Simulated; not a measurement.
# Co3Ir: relaxation and properties

This session takes Co3Ir and sets out to find the equilibrium cell and see whether it has a gap, which orbitals make up the states near it and how charge is shared.

Computed with an electronic-structure code (DFT r2SCAN, scalar-relativistic, plane waves, PAW, unless a step's input says otherwise).

### 1 The starting structure

It takes space group Pm-3m (No. 221, cubic). The conventional cell has a = 3.583 Å, b = 3.583 Å, c = 3.583 Å, α = 90.00°, β = 90.00°, γ = 90.00°. Co (site symmetry 4/mmm) has 8 Co at 2.53 Å and 4 Ir at 2.53 Å as nearest neighbours. Ir (site symmetry m-3m) has 12 Co at 2.53 Å as nearest neighbours.

Coordinates:

```
CELL_PARAMETERS angstrom
3.58256 0.00000 0.00000
0.00000 3.58256 0.00000
0.00000 0.00000 3.58256
ATOMIC_POSITIONS crystal
Co 0.00000 0.50000 0.50000
Co 0.50000 0.00000 0.50000
Co 0.50000 0.50000 0.00000
Ir 0.00000 0.00000 0.00000
```

Source of the structure: the Materials Project (structure only).

### 2 A first look at the start

The input, input.yaml:

```yaml
crystal:
  lattice:
    - [3.582561, 0.0, 0.0]
    - [0.0, 3.582561, 0.0]
    - [0.0, 0.0, 3.582561]
  atoms:
    - { symbol: Co, position: [0.0, 0.5, 0.5], spin: 3.0 }
    - { symbol: Co, position: [0.5, 0.0, 0.5], spin: 3.0 }
    - { symbol: Co, position: [0.5, 0.5, 0.0], spin: 3.0 }
    - { symbol: Ir, position: [0.0, 0.0, 0.0], spin: 1.0 }
basis:
  ecutwfc: 500
kpoints:
  mp_grid: { grid: [6, 6, 6] }
hamiltonian:
  xc: r2scan
scf:
  occupations: { method: gaussian, width: 0.1 }
  lower_state_search: "off"
output:
  forces: true
  stress: true
  eigenvalues: true
  populations: true
magnetization:
  spin_polarized: true
```

On the command line:

```
$ dft run input.yaml --threads 1 --pin off --max-ram 2560MiB --backend cpu --events-out ev --progress --plain --runs-dir out
```

The program printed, cut to the lines that bear on the results:

```text
Warning: RAYON_NUM_THREADS=1 ignored (pool sized by the plan → 1); use --threads N
[...]
Pseudopotentials: kind: paw
Pseudopotential: Co, paw, valence charge 17, recommended cutoff 500 eV (meta_gga), Co.paw
Pseudopotential: Ir, paw, valence charge 17, recommended cutoff 500 eV (meta_gga), Ir.paw
Functional definition: r2SCAN
[...]
Crystal: 4 atoms, lattice volume = 45.981 Å³
Basis set: ecut = 500 eV, 1189 PW (Γ), exchange–correlation on 108×108×108 points (64 copies of the dense FFT grid, shifted against one another)
Bands: 47, of which v1, the nominal top of the filled ones, is band 34 counted from 1 (33 counted from 0)
Symmetry: 48 space group operations
[...]
Fermi energy:    21.259104 eV
[...]
--- Forces (eV/Å), atoms counted from 1 ---
  atom   1  Co     0.00000000     0.00000000     0.00000000
  atom   2  Co     0.00000000    -0.00000000     0.00000000
  atom   3  Co     0.00000000     0.00000000    -0.00000000
  atom   4  Ir    -0.00000000     0.00000000    -0.00000000
[...]
--- Stress (GPa, compression-positive) ---
       12.047472       0.000000       0.000000
        0.000000      12.047472       0.000000
        0.000000       0.000000      12.047472
  P = ⅓ Tr σ = 12.0475 GPa (120.475 kbar)
--- Band table (eV; the first three rows and the last of 40) ---
[...]
--- Löwdin populations: 4 sites ---
  site symbol       q [e]    m [muB]
     0     Co     16.6374     2.0519
     1     Co     16.6374     2.0519
     2     Co     16.6374     2.0519
     3     Ir     17.1482     0.9771
  spilling = 0.013817 (of n_electrons = 68.000000)
```

It took 32 s on 1 thread of Arm Neoverse V1, shared host; peak memory 0.45 GiB.

Site by site:

| atom | moment in the atom's sphere (μB) | Löwdin electrons |
| --- | --- | --- |
| Co1 | 2.10 | 16.64 |
| Co2 | 2.10 | 16.64 |
| Co3 | 2.10 | 16.64 |
| Ir4 | 0.83 | 17.15 |

The Löwdin counts miss 0.94 of the 68 electrons, which the atomic orbitals do not span, so they are no charges.

Read-out: pressure 12.0 GPa, largest force 0.00 eV/Å, gap on this mesh none (metal). With stress or forces this large, a rough relaxation on a coarse mesh goes ahead of the careful one.

### 3 A loose first relaxation

The input, input.yaml:

```yaml
crystal:
  lattice:
    - [3.582561, 0.0, 0.0]
    - [0.0, 3.582561, 0.0]
    - [0.0, 0.0, 3.582561]
  atoms:
    - { symbol: Co, position: [0.0, 0.5, 0.5], spin: 2.31 }
    - { symbol: Co, position: [0.5, 0.0, 0.5], spin: 2.31 }
    - { symbol: Co, position: [0.5, 0.5, 0.0], spin: 2.31 }
    - { symbol: Ir, position: [0.0, 0.0, 0.0], spin: 0.91 }
basis:
  ecutwfc: 500
kpoints:
  mp_grid: { grid: [6, 6, 6] }
hamiltonian:
  xc: r2scan
scf:
  occupations: { method: gaussian, width: 0.1 }
output:
  forces: true
  stress: true
  eigenvalues: true
  populations: true
magnetization:
  spin_polarized: true
relax:
  adjacent_minimum: "off"
  f_tol: 0.05
  max_steps: 80
  cell: { stress_tol: 0.5 }
```

On the command line:

```
$ dft run input.yaml --threads 1 --pin off --max-ram 2560MiB --backend cpu --events-out ev --progress --plain --runs-dir out
```

The program printed:

```text
Warning: RAYON_NUM_THREADS=1 ignored (pool sized by the plan → 1); use --threads N
Engine: dft, aarch64-unknown-linux-gnu
Pseudopotentials: kind: paw
Pseudopotential: Co, paw, valence charge 17, recommended cutoff 500 eV (meta_gga), Co.paw
Pseudopotential: Ir, paw, valence charge 17, recommended cutoff 500 eV (meta_gga), Ir.paw
Functional definition: r2SCAN
  parameter k0 = 0.174
  parameter k1 = 0.065
  parameter a1 = 4.9479
  exchange = r2scan_x(k0 = k0, k1 = k1, a1 = a1)
  correlation = r2scan_c
Crystal: 4 atoms, lattice volume = 45.981 Å³
Basis set: ecut = 500 eV, 1189 PW (Γ), exchange–correlation on 108×108×108 points (64 copies of the dense FFT grid, shifted against one another)
Bands: 46, of which v1, the nominal top of the filled ones, is band 34 counted from 1 (33 counted from 0)
Symmetry: 48 space group operations
Space group: Pm-3m (ITA 221), of the structure as read, at distance tolerance 3.6e-5 Å
Magnetic group: BNS 221.92 (UNI 1594), of the structure as read, at distance tolerance 3.6e-5 Å
k-points: 20 of 216
Non-local potential: Co, projectors of the file, l = 0: 3, l = 1: 2, l = 2: 3, l = 3: 1
Non-local potential: Ir, projectors of the file, l = 0: 3, l = 1: 2, l = 2: 2, l = 3: 1
PAW form: soft (Blöchl's): semilocal exchange-correlation on the pseudo side does not see the compensation charge
PAW frozen core: Co, regenerated for the run's functional (the file was generated under x = pbe(κ = 0.804, μ = 0.2195149727645171), c = pbe(β = 0.06672455060314922))
PAW frozen core: Ir, regenerated for the run's functional (the file was generated under x = pbe(κ = 0.804, μ = 0.2195149727645171), c = pbe(β = 0.06672455060314922))
PAW one-centre angular grid: Co, 590 points (default); XC on 160 Gauss nodes
PAW one-centre angular grid: Ir, 590 points (default); XC on 160 Gauss nodes
Initial density: superposition of atomic densities (chi_scale 0.1, normalization cell)
Starting moments: Σ|m| = 7.84 μB on 4 of 4 sites
Initial wavefunctions: pseudopotential atomic-orbital guess
Functional: x = r2scan, c = r2scan; τ floored in thin density (d = 2e-4 eV/Å³)
SCF iter   1: F=—  HF=-27341.486393 eV  |F-HF|=—  |Δ(HF+E_count)|=         —  Δρ=8.18e-2 (↑2.13e-2 ↓8.18e-2)  dr2=2.71e0  dr2_τ=3.34e-2  dr2_m=5.10e-1  M=7.160 μB ∫|m|=7.425 μB  β_m=1.00  ethr=3.10e-3  ⟨swp⟩=5.7  Hψ=6203  notcnv=0  defer=6
Mixer restart at iter 1: flushing history
preconditioner: auto → Kerker (q_TF=auto, 2.912 Å⁻¹)  [metal: Δε(μ)=0.006 eV  Ē_g=10.236 eV  σ=0.100 eV  W_gap=0.03  n_scr=18 (ndim 8)  ℏωp=32.9 eV  f_vac=0.000  D(μ)=4.01/eV (n_scr^D=56)]
spin=Collinear: Kerker preconditioning applied to the charge; magnetization (m = ρ↑ − ρ↓) channel mixes plain (no charge-response kernel on spin).
SCF iter   2: F=—  HF=-27341.213487 eV  |F-HF|=—  |Δ(HF+E_count)|=   2.73e-1  Δρ=1.96e-2 (↑1.11e-2 ↓1.96e-2)  dr2=2.99e-1  dr2_τ=2.13e-2  dr2_m=1.99e-2  M=6.986 μB ∫|m|=7.552 μB  β_m=1.00  ethr=3.10e-3  ⟨swp⟩=2.1  Hψ=2795  notcnv=0  defer=178  κ⁻¹=1.0e0(r=1)
SCF iter   3: F=—  HF=-27341.768935 eV  |F-HF|=—  |Δ(HF+E_count)|=         —  Δρ=3.45e-2 (↑1.21e-2 ↓3.45e-2)  dr2=5.10e-1  dr2_τ=3.57e-3  dr2_m=8.95e-2  M=7.207 μB ∫|m|=7.851 μB  β_m=1.00  ethr=4.39e-4  ⟨swp⟩=2.2  Hψ=2455  notcnv=0  defer=180
Mixer restart at iter 3: flushing history
SCF iter   4: F=—  HF=-27343.262125 eV  |F-HF|=—  |Δ(HF+E_count)|=    1.49e0  Δρ=6.47e-2 (↑2.97e-2 ↓6.47e-2)  dr2=2.16e0  dr2_τ=1.12e-2  dr2_m=1.65e-1  M=6.955 μB ∫|m|=7.565 μB  β_m=1.00  ethr=7.35e-5  ⟨swp⟩=2.6  Hψ=3672  notcnv=0  defer=180
SCF iter   5: F=—  HF=-27343.174813 eV  |F-HF|=—  |Δ(HF+E_count)|=   8.73e-2  Δρ=2.16e-2 (↑1.59e-2 ↓2.16e-2)  dr2=4.31e-1  dr2_τ=2.12e-2  dr2_m=4.79e-3  M=6.961 μB ∫|m|=7.576 μB  β_m=1.00  ethr=7.35e-5  ⟨swp⟩=2.8  Hψ=3942  notcnv=0  defer=187  κ⁻¹=1.0e0(r=1)
SCF iter   6: F=—  HF=-27343.270917 eV  |F-HF|=—  |Δ(HF+E_count)|=   9.61e-2  Δρ=7.17e-3 (↑5.85e-3 ↓7.17e-3)  dr2=7.14e-2  dr2_τ=3.81e-4  dr2_m=4.73e-4  M=6.932 μB ∫|m|=7.554 μB  β_m=1.00  ethr=7.35e-5  ⟨swp⟩=2.0  Hψ=3521  notcnv=0  defer=187  κ⁻¹=4.3e-2(r=2)
SCF iter   7: F=—  HF=-27343.280316 eV  |F-HF|=—  |Δ(HF+E_count)|=   9.40e-3  Δρ=4.25e-3 (↑3.72e-3 ↓4.25e-3)  dr2=2.49e-2  dr2_τ=3.93e-4  dr2_m=2.20e-4  M=6.902 μB ∫|m|=7.520 μB  β_m=1.00  ethr=7.35e-5  ⟨swp⟩=1.1  Hψ=2026  notcnv=0  defer=187  κ⁻¹=1.5e-3(r=3)
SCF iter   8: F=—  HF=-27343.262537 eV  |F-HF|=—  |Δ(HF+E_count)|=   1.78e-2  Δρ=4.09e-3 (↑2.85e-3 ↓4.09e-3)  dr2=8.80e-3  dr2_τ=1.57e-4  dr2_m=2.00e-4  M=6.838 μB ∫|m|=7.435 μB  β_m=1.00  ethr=3.67e-5  ⟨swp⟩=2.0  Hψ=3168  notcnv=0  defer=187  κ⁻¹=1.2e-4(r=4)
SCF iter   9: F=—  HF=-27343.275382 eV  |F-HF|=—  |Δ(HF+E_count)|=   1.28e-2  Δρ=2.92e-3 (↑1.80e-3 ↓2.92e-3)  dr2=6.38e-3  dr2_τ=3.57e-5  dr2_m=1.83e-4  M=6.855 μB ∫|m|=7.450 μB  β_m=1.00  ethr=1.29e-5  ⟨swp⟩=2.0  Hψ=3116  notcnv=0  defer=183  κ⁻¹=2.3e-5(r=5)
SCF iter  10: F=—  HF=-27343.275199 eV  |F-HF|=—  |Δ(HF+E_count)|=   1.82e-4  Δρ=2.85e-3 (↑1.77e-3 ↓2.85e-3)  dr2=6.00e-3  dr2_τ=3.26e-5  dr2_m=1.74e-4  M=6.855 μB ∫|m|=7.449 μB  β_m=1.00  ethr=9.38e-6  ⟨swp⟩=1.0  Hψ=1848  notcnv=0  defer=183  κ⁻¹=3.0e-6(r=6)
SCF iter  11: F=—  HF=-27343.278394 eV  |F-HF|=—  |Δ(HF+E_count)|=   3.19e-3  Δρ=2.91e-3 (↑1.65e-3 ↓2.91e-3)  dr2=7.60e-3  dr2_τ=8.99e-5  dr2_m=2.04e-4  M=6.871 μB ∫|m|=7.468 μB  β_m=1.00  ethr=8.82e-6  ⟨swp⟩=1.0  Hψ=1840  notcnv=0  defer=183  κ⁻¹=1.6e-6(r=7)
SCF iter  12: F=—  HF=-27343.278421 eV  |F-HF|=—  |Δ(HF+E_count)|=   2.77e-5  Δρ=2.64e-3 (↑1.32e-3 ↓2.64e-3)  dr2=7.00e-3  dr2_τ=1.32e-4  dr2_m=2.29e-4  M=6.881 μB ∫|m|=7.483 μB  β_m=1.00  ethr=8.82e-6  ⟨swp⟩=1.0  Hψ=1840  notcnv=0  defer=183  κ⁻¹=1.3e-6(r=8)
SCF iter  13: F=—  HF=-27343.277697 eV  |F-HF|=—  |Δ(HF+E_count)|=   7.24e-4  Δρ=3.67e-3 (↑1.64e-3 ↓3.67e-3)  dr2=1.25e-2  dr2_τ=2.18e-4  dr2_m=5.09e-4  M=6.874 μB ∫|m|=7.478 μB  β_m=1.00  ethr=8.82e-6  ⟨swp⟩=1.2  Hψ=1882  notcnv=0  defer=183  κ⁻¹=1.1e-6(r=8)
SCF iter  14: F=—  HF=-27343.277552 eV  |F-HF|=—  |Δ(HF+E_count)|=   1.45e-4  Δρ=3.73e-3 (↑1.65e-3 ↓3.73e-3)  dr2=1.30e-2  dr2_τ=2.43e-4  dr2_m=5.42e-4  M=6.875 μB ∫|m|=7.480 μB  β_m=1.00  ethr=8.82e-6  ⟨swp⟩=1.0  Hψ=1904  notcnv=0  defer=183  κ⁻¹=2.7e-3(r=7)
SCF iter  15: F=—  HF=-27343.277915 eV  |F-HF|=—  |Δ(HF+E_count)|=   3.63e-4  Δρ=2.15e-3 (↑4.59e-4 ↓2.15e-3)  dr2=4.13e-3  dr2_τ=7.72e-5  dr2_m=3.47e-4  M=6.875 μB ∫|m|=7.481 μB  β_m=1.00  ethr=8.82e-6  ⟨swp⟩=2.0  Hψ=2219  notcnv=0  defer=183
Mixer restart at iter 15: flushing history
SCF iter  16: F=—  HF=-27343.278311 eV  |F-HF|=—  |Δ(HF+E_count)|=   3.96e-4  Δρ=1.12e-3 (↑6.36e-4 ↓1.12e-3)  dr2=2.46e-3  dr2_τ=9.96e-6  dr2_m=2.82e-5  M=6.875 μB ∫|m|=7.478 μB  β_m=1.00  ethr=6.07e-6  ⟨swp⟩=1.0  Hψ=1889  notcnv=0  defer=183  κ⁻¹=1.0e0(r=1)
SCF iter  17: F=—  HF=-27343.278342 eV  |F-HF|=—  |Δ(HF+E_count)|=   3.15e-5  Δρ=5.10e-4 (↑5.10e-4 ↓3.82e-4)  dr2=6.44e-4  dr2_τ=4.13e-6  dr2_m=4.67e-6  M=6.875 μB ∫|m|=7.473 μB  β_m=1.00  ethr=3.62e-6  ⟨swp⟩=1.7  Hψ=2175  notcnv=0  defer=183  κ⁻¹=1.2e-1(r=2)
SCF iter  18: F=—  HF=-27343.278125 eV  |F-HF|=—  |Δ(HF+E_count)|=   2.17e-4  Δρ=4.94e-4 (↑3.47e-4 ↓4.94e-4)  dr2=1.16e-4  dr2_τ=7.43e-6  dr2_m=1.24e-5  M=6.875 μB ∫|m|=7.474 μB  β_m=1.00  ethr=9.46e-7  ⟨swp⟩=2.1  Hψ=2457  notcnv=0  defer=183  κ⁻¹=1.6e-2(r=3)
SCF iter  19: F=—  HF=-27343.278296 eV  |F-HF|=—  |Δ(HF+E_count)|=   1.71e-4  Δρ=1.25e-4 (↑1.25e-4 ↓1.23e-4)  dr2=1.30e-5  dr2_τ=5.42e-7  dr2_m=2.01e-6  M=6.876 μB ∫|m|=7.476 μB  β_m=1.00  ethr=1.70e-7  ⟨swp⟩=2.0  Hψ=3026  notcnv=0  defer=183  κ⁻¹=1.2e-3(r=4)
SCF iter  20: F=—  HF=-27343.278314 eV  |F-HF|=—  |Δ(HF+E_count)|=   1.73e-5  Δρ=7.13e-5 (↑7.13e-5 ↓6.83e-5)  dr2=4.35e-6  dr2_τ=1.47e-7  dr2_m=4.04e-7  M=6.875 μB ∫|m|=7.475 μB  β_m=1.00  ethr=1.92e-8  ⟨swp⟩=2.0  Hψ=3204  notcnv=0  defer=183  κ⁻¹=5.5e-4(r=5)
SCF iter  21: F=—  HF=-27343.278313 eV  |F-HF|=—  |Δ(HF+E_count)|=   2.30e-7  Δρ=4.42e-5 (↑3.00e-5 ↓4.42e-5)  dr2=1.18e-6  dr2_τ=3.86e-8  dr2_m=7.39e-8  M=6.875 μB ∫|m|=7.474 μB  β_m=1.00  ethr=6.39e-9  ⟨swp⟩=2.0  Hψ=3092  notcnv=0  defer=183  κ⁻¹=9.0e-5(r=6)
SCF iter  22: F=—  HF=-27343.278316 eV  |F-HF|=—  |Δ(HF+E_count)|=   2.12e-6  Δρ=2.64e-5 (↑1.84e-5 ↓2.64e-5)  dr2=2.92e-7  dr2_τ=1.34e-8  dr2_m=1.74e-8  M=6.875 μB ∫|m|=7.474 μB  β_m=1.00  ethr=1.74e-9  ⟨swp⟩=2.0  Hψ=2594  notcnv=0  defer=183  κ⁻¹=1.5e-5(r=7)
SCF iter  23: F=—  HF=-27343.278316 eV  |F-HF|=—  |Δ(HF+E_count)|=   6.13e-7  Δρ=1.39e-5 (↑9.36e-6 ↓1.39e-5)  dr2=1.01e-7  dr2_τ=2.23e-9  dr2_m=6.43e-9  M=6.875 μB ∫|m|=7.474 μB  β_m=1.00  ethr=4.29e-10  ⟨swp⟩=2.3  Hψ=2944  notcnv=0  defer=183  κ⁻¹=6.6e-6(r=8)
SCF iter  24: F=—  HF=-27343.278316 eV  |F-HF|=—  |Δ(HF+E_count)|=   2.01e-7  Δρ=8.48e-6 (↑6.31e-6 ↓8.48e-6)  dr2=4.12e-8  dr2_τ=6.56e-10  dr2_m=9.31e-10  M=6.875 μB ∫|m|=7.474 μB  β_m=1.00  ethr=1.48e-10  ⟨swp⟩=2.0  Hψ=2866  notcnv=0  defer=183  κ⁻¹=1.6e-6(r=8)
SCF iter  25: F=-27343.278316 eV  HF=-27343.278316 eV  |F-HF|=5.14e-9  |Δ(HF+E_count)|=   2.78e-8  Δρ=3.68e-6 (↑3.33e-6 ↓3.68e-6)  dr2=5.34e-9  dr2_τ=1.77e-10  dr2_m=6.42e-10  M=6.876 μB ∫|m|=7.474 μB  ethr=6.06e-11  ⟨swp⟩=7.2  Hψ=7555  notcnv=0
at 1 of the mixer's solves, the last at iteration 14, it left a direction of its history that read negative out of its fit and stepped the other way along it
SCF 1 converged in 25 iterations: F = -27343.278316 eV  dr2 = 5.34e-9
relax step   1: F+E_penalty+E_count = -27343.27831641 eV  Δ(F+E_penalty+E_count) = +0.000e0 eV  max|allowed force component| = 1.218e-28 eV/Å  Δτ_max = 0.0000 Å  P = +12.047 GPa  Ω = 45.981 Å³  (25 SCF iters, dr2 threshold 1.00e-7 eV, accepted)
[... 27 lines left out ...]
relax step   2: F+E_penalty+E_count = -27343.35366453 eV  Δ(F+E_penalty+E_count) = -7.535e-2 eV  max|allowed force component| = 8.888e-29 eV/Å  Δτ_max = 0.0000 Å  P = +2.141 GPa  Ω = 47.755 Å³  energy of the carried Pulay correction = -1.684e-3 eV  (18 SCF iters, dr2 threshold 4.00e-7 eV, accepted)
[... 17 lines left out ...]
relax step   3: F+E_penalty+E_count = -27343.35612877 eV  Δ(F+E_penalty+E_count) = -2.464e-3 eV  max|allowed force component| = 1.755e-29 eV/Å  Δτ_max = 0.0000 Å  P = +0.140 GPa  Ω = 48.156 Å³  energy of the carried Pulay correction = -2.057e-3 eV  (12 SCF iters, dr2 threshold 4.00e-7 eV, accepted)
[... 16 lines left out ...]
relax step   4: F+E_penalty+E_count = -27343.35849197 eV  Δ(F+E_penalty+E_count) = -2.363e-3 eV  max|allowed force component| = 2.570e-29 eV/Å  Δτ_max = 0.0000 Å  P = +0.182 GPa  Ω = 48.156 Å³  stress off target by 1.82e-1 GPa  SCF on the basis re-selected at this cell (its energy is not comparable with the rows above)  (12 SCF iters)
basis re-selected at this cell: Δ(F+E_penalty+E_count) = -2.363e-3 eV, ΔP = +0.042 GPa vs the last step (what re-selecting the basis moved, of the pressure what is left beyond the Pulay correction that the steps carried, after the strain that the cell walked since its last selection, with what the two solves' SCF thresholds leave and, on support functions, any second-order correction that the steps lacked; it is no measure of the basis error at this ecutwfc). This SCF's stress stands 1.82e-1 GPa from its target on what of the cell is left free (relax.cell.stress_tol is 5.00e-1 GPa) and its largest allowed force component is 2.57e-29 eV/Å (relax.f_tol is 5.00e-2 eV/Å): within both
SCF converged after 12 iterations
Stability not checked: this state was not tested for a lower state beside it, because the mixer in use, unlike msr1, does not test its closes by its own steps (another_mixer; see scf.mixing.algorithm and scf.lower_state_search)
Magnetization: 7.0246 μB (37.5123 up, 30.4877 down)
Absolute magnetization: 7.6555 μB (∫|ρ↑−ρ↓|, with the PAW one-centre terms)
Spin contamination: 0.1662 ħ² per cell (⟨S²⟩ above its minimum at these occupations)
Per-site moments (μB) at R_I (Å): [(2.146981937718246, 1.061189775107676), (2.1469819377182437, 1.061189775107676), (2.1469819377182455, 1.061189775107676), (0.8377027562747781, 1.061189775107676)]
Free energy (F): -27343.358492 eV
Harris-Foulkes:  -27343.358492 eV  (|F-HF|=2.28e-9)
Internal energy: -27343.348318 eV  (E = F + TS)
E sigma→0 (E₀):  -27343.353405 eV
Entropy (-TS):   -0.010174 eV (-2.543 meV/atom)
Fermi energy:    20.109413 eV
--- Per-component energies (eV) ---
  E_band       = -934.137725
  E_kinetic    = 1979.013702
  E_local      = -9817.676919  (includes V_loc(G=0)·N_el)
  E_nonlocal   = 1445.644353
  E_hartree    = 4087.603043
  E_xc         = -727.080879
  E_vxc        = -1021.404350  (∫ρ·V_xc dr)
  E_paw        = -13820.945623  (= ΣΔE_a)
  E_vpaw       = -1759.658495  (= ΣTr[D̂ρ^β])
  E_aug_tail   = 0.000093  (compensation charges beyond the density's cutoff)
  E_vtau       = 64.736641  (kinetic-family band-sum trace: ∫τ·v_τ [+ j·A + Jᵃ·Aᵃ] dr)
  E_ewald      = -10488.703577
  E_core_change = -1.202512  (= ΣΔE_core)
  E_smearing   = -0.010174  (= −TS)
  E_closure    = 0.000000  (closes the sum)
  Σ components = -27343.358492   (vs F -27343.358492, Δ=0.00e0)
--- Forces (eV/Å), atoms counted from 1 ---
  atom   1  Co     0.00000000     0.00000000     0.00000000
  atom   2  Co    -0.00000000     0.00000000    -0.00000000
  atom   3  Co    -0.00000000     0.00000000    -0.00000000
  atom   4  Ir    -0.00000000    -0.00000000    -0.00000000
  max |Σ_I F_I| component: 8.23e-29 eV/Å
--- Stress (GPa, compression-positive) ---
        0.182077       0.000000      -0.000000
        0.000000       0.182077       0.000000
       -0.000000       0.000000       0.182077
  P = ⅓ Tr σ = 0.1821 GPa (1.821 kbar)
--- Band table (eV; the first three rows and the last of 40) ---
  k-point 0 ↑: bands = ["-80.6946", "-80.6620", "-80.6620", "-74.2614", "-42.5659", "-42.5659", "-42.5659", "-42.5174", "-42.5174", "-42.5174", "-42.3268", "-42.3268", "-42.3268", "-30.6295", "-30.6295", "-30.6295", "10.0834", "13.0968", "13.0968", "14.0939", "14.2376", "14.2376", "14.2376", "16.4630", "16.4630", "16.4630", "17.1644", "17.1644", "17.5072", "18.3836", "18.3836", "18.3836", "18.9692", "18.9692", "20.1793", "20.1793", "20.1793", "22.2136", "22.2136", "22.2136", "28.3372", "31.0294", "31.0294", "32.6632", "32.6632", "32.6632"]
[... 3 lines left out ...]
--- Relaxed structure (3 steps of the walk, 3 accepted, 1 SCFs on fresh bases) ---
  F+E_penalty+E_count = -27343.35849197 eV   max|allowed force component| = 2.570e-29 eV/Å   (the final SCF, on the basis selected at the relaxed cell)
  cell:  # Å, volume = 48.1562 Å³
    - [3.638179326567103, 1.6049416203226965e-35, -4.49383653690355e-34]
    - [1.6049416203226965e-35, 3.638179326567103, 1.2839532962581572e-34]
    - [-4.49383653690355e-34, 1.2839532962581572e-34, 3.638179326567103]
  atoms:
    - { symbol: Co, position: [-8.959744832412855e-36, 0.5, 0.5] }
    - { symbol: Co, position: [0.5, 4.899860455197289e-36, 0.5] }
    - { symbol: Co, position: [0.5, 0.5, -5.879832546251101e-36] }
    - { symbol: Ir, position: [-8.959744832375674e-36, 3.779892351132869e-36, 4.1998803901799446e-36] }
--- Löwdin populations: 4 sites ---
  site symbol       q [e]    m [muB]
     0     Co     16.6272     2.1062
     1     Co     16.6272     2.1062
     2     Co     16.6272     2.1062
     3     Ir     17.1626     0.9770
  spilling = 0.014056 (of n_electrons = 68.000000)
```

Wall time 92 s (1 thread of Arm Neoverse V1, shared host); peak memory 0.49 GiB.

Relaxation path:

```csv
step,E - E(step 1) (eV/cell),largest force component (eV/Å),pressure (GPa),volume (Å³)
1,0.0000,0.0000,12.05,45.98
2,-0.0753,0.0000,2.14,47.75
3,-0.0778,0.0000,0.14,48.16
4,-0.0802,0.0000,0.18,48.16
```

Step 1 is the start. Step 4 repeats the geometry before it on a plane-wave basis chosen anew for that cell, so its energy need not be comparable with the rows above.

|  | before | after | change |
| --- | --- | --- | --- |
| a (Å) | 3.583 | 3.638 | +1.6 % |
| b (Å) | 3.583 | 3.638 | +1.6 % |
| c (Å) | 3.583 | 3.638 | +1.6 % |
| volume (Å³/atom) | 11.50 | 12.04 | +4.7 % |
| shortest distance (Å) | 2.533 | 2.573 | +1.6 % |
| space group (0.01 Å) | Pm-3m | Pm-3m | same |

The run keeps the 48 symmetry operations of the start, so it could not have lowered the symmetry.

Per atom:

| atom | moment in the atom's sphere (μB) | Löwdin electrons |
| --- | --- | --- |
| Co1 | 2.15 | 16.63 |
| Co2 | 2.15 | 16.63 |
| Co3 | 2.15 | 16.63 |
| Ir4 | 0.84 | 17.16 |

The Löwdin counts miss 0.96 of the 68 electrons, which the atomic orbitals do not span, so they are no charges.

(Part 1 of 4 ends here.)
